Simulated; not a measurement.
**C: a line through an energy map**

How does the energy of C (P-3m1, No. 164; 4 atoms in the cell) vary with c/a of the conventional cell at fixed volume, at shift of C1 along [0 0 1] = 0.057 Å?

Program: an electronic-structure code. Level of theory: DFT PBE+D3(BJ), scalar-relativistic, plane waves, PAW. These are calculated values, not measurements.

17 further runs of the same task are left out: 17 set aside as unsound or not needed. Runs told in other sessions of the task aren't counted.

**1. The system as given**

It takes space group P-3m1 (No. 164, trigonal). The conventional cell has a = 2.465 Å, b = 2.465 Å, c = 24.131 Å, α = 90.00°, β = 90.00°, γ = 120.00°. C (site symmetry 3m) has 3 C at 1.42 Å in its first shell of neighbours.

Coordinates:

```
CELL_PARAMETERS angstrom
2.46531 0.00000 0.00000
-1.23265 2.13502 0.00000
0.00000 0.00000 24.13142
ATOMIC_POSITIONS crystal
C 0.00000 0.00000 0.57052
C 0.00000 0.00000 0.42948
C 0.33333 0.66667 0.42946
C 0.66667 0.33333 0.57054
```

It goes back to an entry of the Materials Project, which need not be the stable form.

This cell was relaxed beforehand with the same method: volume 31.75 Å³/atom, gap on the mesh none (metal).

**2. What is varied**

Atoms count from 1 in the order of the input.

The energy is mapped over a free internal coordinate and the cell.

The axes are (1) shift of C1 along [0 0 1], its symmetry partners moved as symmetry demands (measured in the relaxed cell): 7 values from −0.171 Å; (2) c/a of the conventional cell at fixed volume: 7 values from 8.52 to 11.06.

Nothing else is relaxed (all other coordinates fixed). Energies count from the relaxed crystal. Points are written as (first, second).

**3. Point (0.057 Å, 8.52)**

input.yaml reads:

```yaml
crystal:
  lattice:
    - [2.582447663, 0.0, 0.0]
    - [-1.2912238315, 2.2364652801, 0.0]
    - [0.0, 0.0, 21.9918660531]
  atoms:
    - { symbol: C, position: [0.0, 0.0, 0.5728805565] }
    - { symbol: C, position: [0.0, 0.0, 0.4271194435] }
    - { symbol: C, position: [0.3333333333, 0.6666666667, 0.4294635552] }
    - { symbol: C, position: [0.6666666667, 0.3333333333, 0.5705364448] }
basis:
  ecutwfc: 520.0
kpoints:
  mp_grid: { grid: [18, 18, 2] }
hamiltonian:
  xc: pbe
  pseudopotentials: { kind: paw, paw: { folder: soft_1 } }
  dispersion: d3bj
scf:
  occupations: { method: gaussian, width: 0.15 }
output:
  forces: true
  stress: true
  eigenvalues: true
```

Run with:

```
dft run input.yaml --threads 2 --pin off --max-ram 4096MiB --backend cpu --events-out ev --progress --plain --runs-dir out
```

Output:

```text
Warning: RAYON_NUM_THREADS=2 ignored (pool sized by the plan → 2); use --threads N
Engine: dft, aarch64-unknown-linux-gnu
Pseudopotentials: kind: paw
Pseudopotential: C, paw, valence charge 4, recommended cutoff 420 eV (normal), <dir>
Functional definition: PBE
  parameter kappa = 0.804
  parameter beta = 0.06672455060314922
  exchange = pbe_x(kappa = kappa, mu = beta*pi^2/3)
  correlation = pbe_c(beta = beta)
Crystal: 4 atoms, lattice volume = 127.015 Å³
Basis set: ecut = 520 eV, 3429 PW (Γ), exchange–correlation on 40×40×360 points (8 copies of the dense FFT grid, shifted against one another)
Bands: 12, of which v1, the nominal top of the filled ones, is band 8 counted from 1 (7 counted from 0)
Symmetry: 12 space group operations
Space group: P-3m1 (ITA 164), of the structure as read, at distance tolerance 5.0e-5 Å
k-points: 74 of 648
Non-local potential: C, projectors of the file, l = 0: 2, l = 1: 2, l = 2: 1
PAW form: soft (Blöchl's): semilocal exchange-correlation on the pseudo side does not see the compensation charge
PAW one-centre angular grid: C, 110 points (default); XC on 64 Gauss nodes
Initial density: superposition of atomic densities (neutral atoms: chi_scale 0, normalization atom)
Initial wavefunctions: pseudopotential atomic-orbital guess
Functional: x = pbe(κ = 0.804, μ = 0.2195149727645171), c = pbe(β = 0.06672455060314922)
SCF iter   1: F=—  HF=-1004.977246 eV  |F-HF|=—  |Δ(HF+E_count)|=         —  Δρ=5.60e-2  dr2=3.39e0  ethr=3.10e-3  ⟨swp⟩=6.5  Hψ=6158  notcnv=0
preconditioner: auto → LDOS  [metal: Δε(μ)=0.000 eV  Ē_g=14.799 eV  σ=0.150 eV  W_gap=0.00  n_scr=12 (ndim 8)  ℏωp=13.2 eV  f_vac=0.664  D(μ)=0.09/eV (n_scr^D=2)  β→1.0]
SCF iter   2: F=—  HF=-1003.876161 eV  |F-HF|=—  |Δ(HF+E_count)|=    1.10e0  Δρ=1.99e-2  dr2=6.14e-1  ethr=3.10e-3  ⟨swp⟩=3.7  Hψ=2987  notcnv=0
SCF iter   3: F=—  HF=-1003.613946 eV  |F-HF|=—  |Δ(HF+E_count)|=   2.62e-1  Δρ=3.18e-3  dr2=3.59e-2  ethr=3.10e-3  ⟨swp⟩=3.0  Hψ=2462  notcnv=0
SCF iter   4: F=—  HF=-1003.604824 eV  |F-HF|=—  |Δ(HF+E_count)|=   9.12e-3  Δρ=1.47e-3  dr2=6.91e-3  ethr=2.25e-4  ⟨swp⟩=2.8  Hψ=2012  notcnv=0
SCF iter   5: F=—  HF=-1003.602974 eV  |F-HF|=—  |Δ(HF+E_count)|=   1.85e-3  Δρ=5.24e-4  dr2=6.07e-4  ethr=4.32e-5  ⟨swp⟩=2.3  Hψ=1217  notcnv=0
SCF iter   6: F=—  HF=-1003.602832 eV  |F-HF|=—  |Δ(HF+E_count)|=   1.42e-4  Δρ=9.23e-5  dr2=2.38e-5  ethr=3.79e-6  ⟨swp⟩=2.3  Hψ=1341  notcnv=0
SCF iter   7: F=—  HF=-1003.602836 eV  |F-HF|=—  |Δ(HF+E_count)|=   3.60e-6  Δρ=1.67e-5  dr2=1.77e-7  ethr=1.49e-7  ⟨swp⟩=2.3  Hψ=1341  notcnv=0
iter 8 met the thresholds in force, and the SCF goes on: an eigenvalue changes by 13.41 meV, over its tolerance of 10.00 meV (output.eigenvalues, Limitations)
SCF iter   8: F=-1003.602836 eV  HF=-1003.602836 eV  |F-HF|=3.75e-8  |Δ(HF+E_count)|=   2.86e-7  Δρ=5.16e-6  dr2=6.59e-8  ethr=6.25e-10  ⟨swp⟩=9.7  Hψ=6377  notcnv=0
SCF iter   9: F=-1003.602836 eV  HF=-1003.602836 eV  |F-HF|=2.16e-11  |Δ(HF+E_count)|=  6.02e-10  Δρ=8.68e-7  dr2=8.92e-10  ethr=4.12e-10  ⟨swp⟩=4.5  Hψ=4071  notcnv=0
SCF 1 converged in 9 iterations: F = -1003.602836 eV  dr2 = 8.92e-10
SCF converged after 9 iterations
an eigenvalue changed by more than its tolerance at an iteration that met the thresholds in force, so the SCF went on 1 time: the last check found none over its tolerance
Free energy (F): -1003.602836 eV
Harris-Foulkes:  -1003.602836 eV  (|F-HF|=2.16e-11)
Internal energy: -1003.601791 eV  (E = F + TS)
E sigma→0 (E₀):  -1003.602314 eV
Entropy (-TS):   -0.001045 eV (-0.261 meV/atom)
Fermi energy:    -1.442290 eV
--- Per-component energies (eV) ---
  E_band       = -160.427067
  E_kinetic    = 338.546512
  E_local      = -8592.491122  (includes V_loc(G=0)·N_el)
  E_nonlocal   = 91.494584
  E_hartree    = 4128.821656
  E_xc         = -183.754288
  E_vxc        = -226.012543  (∫ρ·V_xc dr)
  E_paw        = -398.888766  (= ΣΔE_a)
  E_vpaw       = -29.608068  (= ΣTr[D̂ρ^β])
  E_aug_tail   = 0.000006  (compensation charges beyond the density's cutoff)
  E_ewald      = 3613.143867
  E_disp       = -0.474240  (pairwise vdW)
  E_smearing   = -0.001045  (= −TS)
  E_closure    = -0.000000  (closes the sum)
  Σ components = -1003.602836   (vs F -1003.602836, Δ=0.00e0)
--- Forces (eV/Å), atoms counted from 1 ---
  atom   1  C      0.00000000    -0.00000000    -0.78601068
  atom   2  C      0.00000000     0.00000000     0.78601068
  atom   3  C      0.00000000    -0.00000000    -0.93114432
  atom   4  C     -0.00000000     0.00000000     0.93114432
  max |Σ_I F_I| component: 1.48e-16 eV/Å
--- Stress (GPa, compression-positive) ---
      -14.679025      -0.000000       0.000000
       -0.000000     -14.679025      -0.000000
        0.000000      -0.000000       0.463837
  P = ⅓ Tr σ = -9.6314 GPa (-96.314 kbar)
--- Band table (eV; the first three rows and the last of 74) ---
  k-point 0: bands = ["-19.9670", "-19.7134", "-8.7826", "-7.4292", "-4.4574", "-4.4574", "-4.4379", "-4.4379", "2.4672", "2.8036", "3.5010", "4.3448"]
  k-point 1: bands = ["-19.9670", "-19.7134", "-8.7826", "-7.4292", "-4.4574", "-4.4574", "-4.4379", "-4.4379", "2.4745", "2.7787", "3.5961", "4.1147"]
  k-point 2: bands = ["-19.8994", "-19.6468", "-8.7033", "-7.3538", "-4.7481", "-4.7205", "-4.5953", "-4.5699", "2.5566", "2.8938", "3.5929", "4.4357"]
  k-point 73: bands = ["-13.6736", "-13.5813", "-13.5813", "-13.5010", "-10.9743", "-10.9743", "-1.8644", "-1.4423", "-1.4423", "-0.9732", "8.9803", "8.9803"]
```

Wall time 11 s (2 threads of Arm Neoverse N1, shared host); peak memory 0.45 GiB.

That is 156 meV/atom from the zero.

**4. Point (0.057 Å, 8.94)**

input.yaml, as its differences from that of step 3:

```diff
@@ -2,5 +2,5 @@
   lattice:
-    - [2.582447663, 0.0, 0.0]
-    - [-1.2912238315, 2.2364652801, 0.0]
-    - [0.0, 0.0, 21.9918660531]
+    - [2.5409390878, 0.0, 0.0]
+    - [-1.2704695439, 2.2005177995, 0.0]
+    - [0.0, 0.0, 22.7162495385]
   atoms:
```

Run with:

```
dft run input.yaml --threads 2 --pin off --max-ram 4096MiB --backend cpu --events-out ev --progress --plain --runs-dir out
```

Output:

```text
Warning: RAYON_NUM_THREADS=2 ignored (pool sized by the plan → 2); use --threads N
Engine: dft, aarch64-unknown-linux-gnu
Pseudopotentials: kind: paw
Pseudopotential: C, paw, valence charge 4, recommended cutoff 420 eV (normal), <dir>
Functional definition: PBE
  parameter kappa = 0.804
  parameter beta = 0.06672455060314922
  exchange = pbe_x(kappa = kappa, mu = beta*pi^2/3)
  correlation = pbe_c(beta = beta)
Crystal: 4 atoms, lattice volume = 127.015 Å³
Basis set: ecut = 520 eV, 3433 PW (Γ), exchange–correlation on 40×40×360 points (8 copies of the dense FFT grid, shifted against one another)
Bands: 12, of which v1, the nominal top of the filled ones, is band 8 counted from 1 (7 counted from 0)
Symmetry: 12 space group operations
Space group: P-3m1 (ITA 164), of the structure as read, at distance tolerance 5.0e-5 Å
k-points: 74 of 648
Non-local potential: C, projectors of the file, l = 0: 2, l = 1: 2, l = 2: 1
PAW form: soft (Blöchl's): semilocal exchange-correlation on the pseudo side does not see the compensation charge
PAW one-centre angular grid: C, 110 points (default); XC on 64 Gauss nodes
Initial density: superposition of atomic densities (neutral atoms: chi_scale 0, normalization atom)
Initial wavefunctions: pseudopotential atomic-orbital guess
Functional: x = pbe(κ = 0.804, μ = 0.2195149727645171), c = pbe(β = 0.06672455060314922)
SCF iter   1: F=—  HF=-1005.571276 eV  |F-HF|=—  |Δ(HF+E_count)|=         —  Δρ=5.97e-2  dr2=3.94e0  ethr=3.10e-3  ⟨swp⟩=6.7  Hψ=6270  notcnv=0
preconditioner: auto → LDOS  [insulator: Δε(μ)=0.321 eV  Ē_g=15.305 eV  σ=0.150 eV  W_gap=0.50  n_scr=12 (ndim 8)  ℏωp=13.2 eV  f_vac=0.672  D(μ)=0.09/eV (n_scr^D=2)  ε∞_Penn≈1.7  β→1.0]
SCF iter   2: F=—  HF=-1004.261110 eV  |F-HF|=—  |Δ(HF+E_count)|=    1.31e0  Δρ=2.20e-2  dr2=7.40e-1  ethr=3.10e-3  ⟨swp⟩=3.8  Hψ=3080  notcnv=0
SCF iter   3: F=—  HF=-1003.938737 eV  |F-HF|=—  |Δ(HF+E_count)|=   3.22e-1  Δρ=3.23e-3  dr2=3.22e-2  ethr=3.10e-3  ⟨swp⟩=3.0  Hψ=2472  notcnv=0
SCF iter   4: F=—  HF=-1003.930985 eV  |F-HF|=—  |Δ(HF+E_count)|=   7.75e-3  Δρ=1.62e-3  dr2=8.17e-3  ethr=2.01e-4  ⟨swp⟩=2.7  Hψ=1998  notcnv=0
SCF iter   5: F=—  HF=-1003.928833 eV  |F-HF|=—  |Δ(HF+E_count)|=   2.15e-3  Δρ=6.25e-4  dr2=8.08e-4  ethr=5.11e-5  ⟨swp⟩=2.4  Hψ=1212  notcnv=0
SCF iter   6: F=—  HF=-1003.928643 eV  |F-HF|=—  |Δ(HF+E_count)|=   1.90e-4  Δρ=8.90e-5  dr2=2.76e-5  ethr=5.05e-6  ⟨swp⟩=2.4  Hψ=1359  notcnv=0
SCF iter   7: F=—  HF=-1003.928644 eV  |F-HF|=—  |Δ(HF+E_count)|=   9.44e-7  Δρ=1.84e-5  dr2=2.33e-7  ethr=1.73e-7  ⟨swp⟩=2.3  Hψ=1307  notcnv=0
SCF iter   8: F=—  HF=-1003.928644 eV  |F-HF|=—  |Δ(HF+E_count)|=   3.06e-7  Δρ=6.21e-6  dr2=1.06e-7  ethr=6.25e-10  ⟨swp⟩=10.0  Hψ=6552  notcnv=0
SCF iter   9: F=-1003.928644 eV  HF=-1003.928644 eV  |F-HF|=7.36e-10  |Δ(HF+E_count)|=   1.57e-8  Δρ=1.13e-6  dr2=1.77e-9  ethr=6.25e-10  ⟨swp⟩=7.0  Hψ=3840  notcnv=0
SCF 1 converged in 9 iterations: F = -1003.928644 eV  dr2 = 1.77e-9
SCF converged after 9 iterations
Free energy (F): -1003.928644 eV
Harris-Foulkes:  -1003.928644 eV  (|F-HF|=7.36e-10)
Internal energy: -1003.927596 eV  (E = F + TS)
E sigma→0 (E₀):  -1003.928120 eV
Entropy (-TS):   -0.001048 eV (-0.262 meV/atom)
Fermi energy:    -1.340414 eV
--- Per-component energies (eV) ---
  E_band       = -161.740210
  E_kinetic    = 343.612319
  E_local      = -9184.084823  (includes V_loc(G=0)·N_el)
  E_nonlocal   = 92.219716
  E_hartree    = 4422.231660
  E_xc         = -185.106241
  E_vxc        = -227.765806  (∫ρ·V_xc dr)
  E_paw        = -399.384350  (= ΣΔE_a)
  E_vpaw       = -30.185322  (= ΣTr[D̂ρ^β])
  E_aug_tail   = 0.000006  (compensation charges beyond the density's cutoff)
  E_ewald      = 3907.059125
  E_disp       = -0.475008  (pairwise vdW)
  E_smearing   = -0.001048  (= −TS)
  E_closure    = 0.000000  (closes the sum)
  Σ components = -1003.928644   (vs F -1003.928644, Δ=0.00e0)
--- Forces (eV/Å), atoms counted from 1 ---
  atom   1  C     -0.00000000     0.00000000    -0.86057020
  atom   2  C     -0.00000000    -0.00000000     0.86057020
  atom   3  C      0.00000000     0.00000000    -0.93119593
  atom   4  C      0.00000000    -0.00000000     0.93119593
  max |Σ_I F_I| component: 2.22e-16 eV/Å
--- Stress (GPa, compression-positive) ---
       -9.991154      -0.000000      -0.000000
       -0.000000      -9.991154      -0.000000
       -0.000000      -0.000000       0.168048
  P = ⅓ Tr σ = -6.6048 GPa (-66.048 kbar)
--- Band table (eV; the first three rows and the last of 74) ---
  k-point 0: bands = ["-20.2157", "-20.0193", "-8.8994", "-7.7443", "-4.3542", "-4.3542", "-4.3411", "-4.3411", "2.3957", "2.7479", "3.4286", "4.2078"]
  k-point 1: bands = ["-20.2157", "-20.0193", "-8.8994", "-7.7443", "-4.3542", "-4.3542", "-4.3411", "-4.3411", "2.4005", "2.7289", "3.5173", "3.9800"]
  k-point 2: bands = ["-20.1462", "-19.9506", "-8.8170", "-7.6653", "-4.6474", "-4.6284", "-4.4987", "-4.4813", "2.4879", "2.8412", "3.5237", "4.3020"]
  k-point 73: bands = ["-13.7008", "-13.6324", "-13.6324", "-13.5718", "-11.2124", "-11.2124", "-1.6882", "-1.3405", "-1.3405", "-0.9567", "9.1361", "9.1361"]
```

Run time: 9.8 s. Hardware: 2 threads of Arm Neoverse N1, shared host; peak memory 0.45 GiB.

That is 75 meV/atom from the zero.

**5. Variant: ecutrho_ratio 12, ecutwfc left out**

input.yaml, as its differences from that of step 4:

```diff
@@ -11,3 +11,3 @@
 basis:
-  ecutwfc: 520.0
+  ecutrho_ratio: 12
 kpoints:
@@ -22,3 +22,3 @@
   forces: true
+  eigenvalues: true
   stress: true
-  eigenvalues: true
```

Run with:

```
dft run input.yaml --threads 2 --pin off --max-ram 4096MiB --backend cpu --events-out ev --progress --plain --runs-dir out
```

Output:

```text
Warning: RAYON_NUM_THREADS=2 ignored (pool sized by the plan → 2); use --threads N
Engine: dft, aarch64-unknown-linux-gnu
Pseudopotentials: kind: paw
Pseudopotential: C, paw, valence charge 4, recommended cutoff 420 eV (normal), <dir>
Functional definition: PBE
  parameter kappa = 0.804
  parameter beta = 0.06672455060314922
  exchange = pbe_x(kappa = kappa, mu = beta*pi^2/3)
  correlation = pbe_c(beta = beta)
Crystal: 4 atoms, lattice volume = 127.015 Å³
Basis set: ecut = 420 eV, 2517 PW (Γ), exchange–correlation on 60×60×540 points (8 copies of the dense FFT grid, shifted against one another)
Bands: 12, of which v1, the nominal top of the filled ones, is band 8 counted from 1 (7 counted from 0)
Symmetry: 12 space group operations
Space group: P-3m1 (ITA 164), of the structure as read, at distance tolerance 5.0e-5 Å
k-points: 74 of 648
Non-local potential: C, projectors of the file, l = 0: 2, l = 1: 2, l = 2: 1
PAW form: soft (Blöchl's): semilocal exchange-correlation on the pseudo side does not see the compensation charge
PAW one-centre angular grid: C, 110 points (default); XC on 64 Gauss nodes
Initial density: superposition of atomic densities (neutral atoms: chi_scale 0, normalization atom)
Initial wavefunctions: pseudopotential atomic-orbital guess
Functional: x = pbe(κ = 0.804, μ = 0.2195149727645171), c = pbe(β = 0.06672455060314922)
SCF iter   1: F=—  HF=-1005.564345 eV  |F-HF|=—  |Δ(HF+E_count)|=         —  Δρ=5.97e-2  dr2=3.94e0  ethr=3.10e-3  ⟨swp⟩=6.6  Hψ=6231  notcnv=0
preconditioner: auto → LDOS  [metal: Δε(μ)=0.320 eV  Ē_g=15.305 eV  σ=0.150 eV  W_gap=0.50  n_scr=12 (ndim 8)  ℏωp=13.2 eV  f_vac=0.671  D(μ)=0.09/eV (n_scr^D=2)  β→1.0]
SCF iter   2: F=—  HF=-1004.253249 eV  |F-HF|=—  |Δ(HF+E_count)|=    1.31e0  Δρ=2.19e-2  dr2=7.35e-1  ethr=3.10e-3  ⟨swp⟩=3.7  Hψ=3072  notcnv=0
SCF iter   3: F=—  HF=-1003.932866 eV  |F-HF|=—  |Δ(HF+E_count)|=   3.20e-1  Δρ=3.30e-3  dr2=3.21e-2  ethr=3.10e-3  ⟨swp⟩=2.9  Hψ=2460  notcnv=0
SCF iter   4: F=—  HF=-1003.925024 eV  |F-HF|=—  |Δ(HF+E_count)|=   7.84e-3  Δρ=1.67e-3  dr2=7.97e-3  ethr=2.00e-4  ⟨swp⟩=2.6  Hψ=1954  notcnv=0
SCF iter   5: F=—  HF=-1003.922925 eV  |F-HF|=—  |Δ(HF+E_count)|=   2.10e-3  Δρ=5.92e-4  dr2=7.54e-4  ethr=4.98e-5  ⟨swp⟩=2.4  Hψ=1221  notcnv=0
SCF iter   6: F=—  HF=-1003.922740 eV  |F-HF|=—  |Δ(HF+E_count)|=   1.85e-4  Δρ=8.47e-5  dr2=2.90e-5  ethr=4.71e-6  ⟨swp⟩=2.4  Hψ=1365  notcnv=0
SCF iter   7: F=—  HF=-1003.922734 eV  |F-HF|=—  |Δ(HF+E_count)|=   6.11e-6  Δρ=1.88e-5  dr2=2.63e-7  ethr=1.81e-7  ⟨swp⟩=2.3  Hψ=1303  notcnv=0
SCF iter   8: F=-1003.922734 eV  HF=-1003.922734 eV  |F-HF|=2.93e-8  |Δ(HF+E_count)|=   1.72e-7  Δρ=5.01e-6  dr2=5.91e-8  ethr=6.25e-10  ⟨swp⟩=9.5  Hψ=6386  notcnv=0
SCF 1 converged in 8 iterations: F = -1003.922734 eV  dr2 = 5.91e-8
SCF converged after 8 iterations
Free energy (F): -1003.922734 eV
Harris-Foulkes:  -1003.922734 eV  (|F-HF|=2.93e-8)
Internal energy: -1003.921686 eV  (E = F + TS)
E sigma→0 (E₀):  -1003.922210 eV
Entropy (-TS):   -0.001048 eV (-0.262 meV/atom)
Fermi energy:    -1.340302 eV
--- Per-component energies (eV) ---
  E_band       = -161.741967
  E_kinetic    = 343.716017
  E_local      = -9184.066915  (includes V_loc(G=0)·N_el)
  E_nonlocal   = 92.107051
  E_hartree    = 4422.221627
  E_xc         = -185.133884
  E_vxc        = -227.802357  (∫ρ·V_xc dr)
  E_paw        = -399.349699  (= ΣΔE_a)
  E_vpaw       = -30.148828  (= ΣTr[D̂ρ^β])
  E_aug_tail   = 0.000001  (compensation charges beyond the density's cutoff)
  E_ewald      = 3907.059125
  E_disp       = -0.475008  (pairwise vdW)
  E_smearing   = -0.001048  (= −TS)
  E_closure    = -0.000000  (closes the sum)
  Σ components = -1003.922734   (vs F -1003.922734, Δ=0.00e0)
--- Forces (eV/Å), atoms counted from 1 ---
  atom   1  C      0.00000000     0.00000000    -0.86069115
  atom   2  C     -0.00000000    -0.00000000     0.86069115
  atom   3  C     -0.00000000     0.00000000    -0.93083892
  atom   4  C     -0.00000000    -0.00000000     0.93083892
  max |Σ_I F_I| component: 2.22e-16 eV/Å
--- Stress (GPa, compression-positive) ---
       -9.992450      -0.000000      -0.000000
       -0.000000      -9.992450      -0.000000
       -0.000000      -0.000000       0.165091
  P = ⅓ Tr σ = -6.6066 GPa (-66.066 kbar)
--- Band table (eV; the first three rows and the last of 74) ---
  k-point 0: bands = ["-20.2160", "-20.0196", "-8.8995", "-7.7442", "-4.3541", "-4.3541", "-4.3409", "-4.3409", "2.3935", "2.7443", "3.3918", "4.1788"]
  k-point 1: bands = ["-20.2160", "-20.0196", "-8.8995", "-7.7441", "-4.3539", "-4.3539", "-4.3409", "-4.3409", "2.3988", "2.7232", "3.4817", "3.9543"]
  k-point 2: bands = ["-20.1465", "-19.9509", "-8.8171", "-7.6652", "-4.6470", "-4.6281", "-4.4983", "-4.4812", "2.4857", "2.8376", "3.4869", "4.2730"]
  k-point 73: bands = ["-13.7013", "-13.6328", "-13.6328", "-13.5723", "-11.2124", "-11.2124", "-1.6880", "-1.3403", "-1.3403", "-0.9568", "9.1360", "9.1360"]
```

Run time: 8.3 s. Hardware: 2 threads of Arm Neoverse N1, shared host; peak memory 0.59 GiB.

```
    run     ending  energy change  pressure (GPa)  gap (eV)  force (eV/Å)  cycles   time
 step 4  converged              0            -6.6      0.00          0.93       9  9.8 s
variant  converged  +1.5 meV/atom            -6.6      0.00          0.93       8  8.3 s
```

Changing the numerical grids and cutoff moves the energy by +1.5 meV/atom.

**6. Grid point (0.057 Å, 9.36)**

input.yaml, as its differences from that of step 4:

```diff
@@ -2,5 +2,5 @@
   lattice:
-    - [2.5409390878, 0.0, 0.0]
-    - [-1.2704695439, 2.2005177995, 0.0]
-    - [0.0, 0.0, 22.7162495385]
+    - [2.5019856784, 0.0, 0.0]
+    - [-1.2509928392, 2.1667831574, 0.0]
+    - [0.0, 0.0, 23.4290942895]
   atoms:
```

Run with:

```
dft run input.yaml --threads 2 --pin off --max-ram 4096MiB --backend cpu --events-out ev --progress --plain --runs-dir out
```

Output:

```text
[... 31 lines left out ...]
SCF 1 converged in 9 iterations: F = -1004.115671 eV  dr2 = 2.81e-9
SCF converged after 9 iterations
Free energy (F): -1004.115671 eV
Harris-Foulkes:  -1004.115671 eV  (|F-HF|=9.92e-10)
Internal energy: -1004.114605 eV  (E = F + TS)
E sigma→0 (E₀):  -1004.115138 eV
Entropy (-TS):   -0.001065 eV (-0.266 meV/atom)
Fermi energy:    -1.239931 eV
--- Per-component energies (eV) ---
  E_band       = -162.971349
  E_kinetic    = 348.664020
  E_local      = -9786.344383  (includes V_loc(G=0)·N_el)
  E_nonlocal   = 93.014913
  E_hartree    = 4720.973618
  E_xc         = -186.430895
  E_vxc        = -229.482214  (∫ρ·V_xc dr)
  E_paw        = -399.887645  (= ΣΔE_a)
  E_vpaw       = -30.771489  (= ΣTr[D̂ρ^β])
  E_aug_tail   = 0.000004  (compensation charges beyond the density's cutoff)
  E_ewald      = 4206.369284
  E_disp       = -0.473521  (pairwise vdW)
  E_smearing   = -0.001065  (= −TS)
  E_closure    = -0.000000  (closes the sum)
  Σ components = -1004.115671   (vs F -1004.115671, Δ=0.00e0)
--- Forces (eV/Å), atoms counted from 1 ---
  atom   1  C      0.00000000     0.00000000    -0.91830585
  atom   2  C      0.00000000    -0.00000000     0.91830585
  atom   3  C     -0.00000000     0.00000000    -0.93764489
  atom   4  C     -0.00000000    -0.00000000     0.93764489
  max |Σ_I F_I| component: 2.22e-16 eV/Å
--- Stress (GPa, compression-positive) ---
       -5.098507      -0.000000      -0.000000
       -0.000000      -5.098507      -0.000000
       -0.000000       0.000000      -0.048400
  P = ⅓ Tr σ = -3.4151 GPa (-34.151 kbar)
--- Band table (eV; the first three rows and the last of 74) ---
  k-point 0: bands = ["-20.4612", "-20.3089", "-9.0221", "-8.0395", "-4.2468", "-4.2468", "-4.2380", "-4.2380", "2.3251", "2.6952", "3.3607", "4.0836"]
  k-point 1: bands = ["-20.4612", "-20.3089", "-9.0221", "-8.0395", "-4.2468", "-4.2468", "-4.2380", "-4.2380", "2.3282", "2.6807", "3.4439", "3.8572"]
  k-point 2: bands = ["-20.3898", "-20.2382", "-8.9368", "-7.9570", "-4.5431", "-4.5301", "-4.3979", "-4.3860", "2.4199", "2.7915", "3.4588", "4.1810"]
  k-point 73: bands = ["-13.7275", "-13.6767", "-13.6767", "-13.6310", "-11.4439", "-11.4439", "-1.5262", "-1.2402", "-1.2402", "-0.9270", "9.2862", "9.2862"]
```

It took 12 s on 2 threads of Arm Neoverse N1, shared host; peak memory 0.45 GiB.

That is 28 meV/atom from the zero.

[end of part 1 of 2]
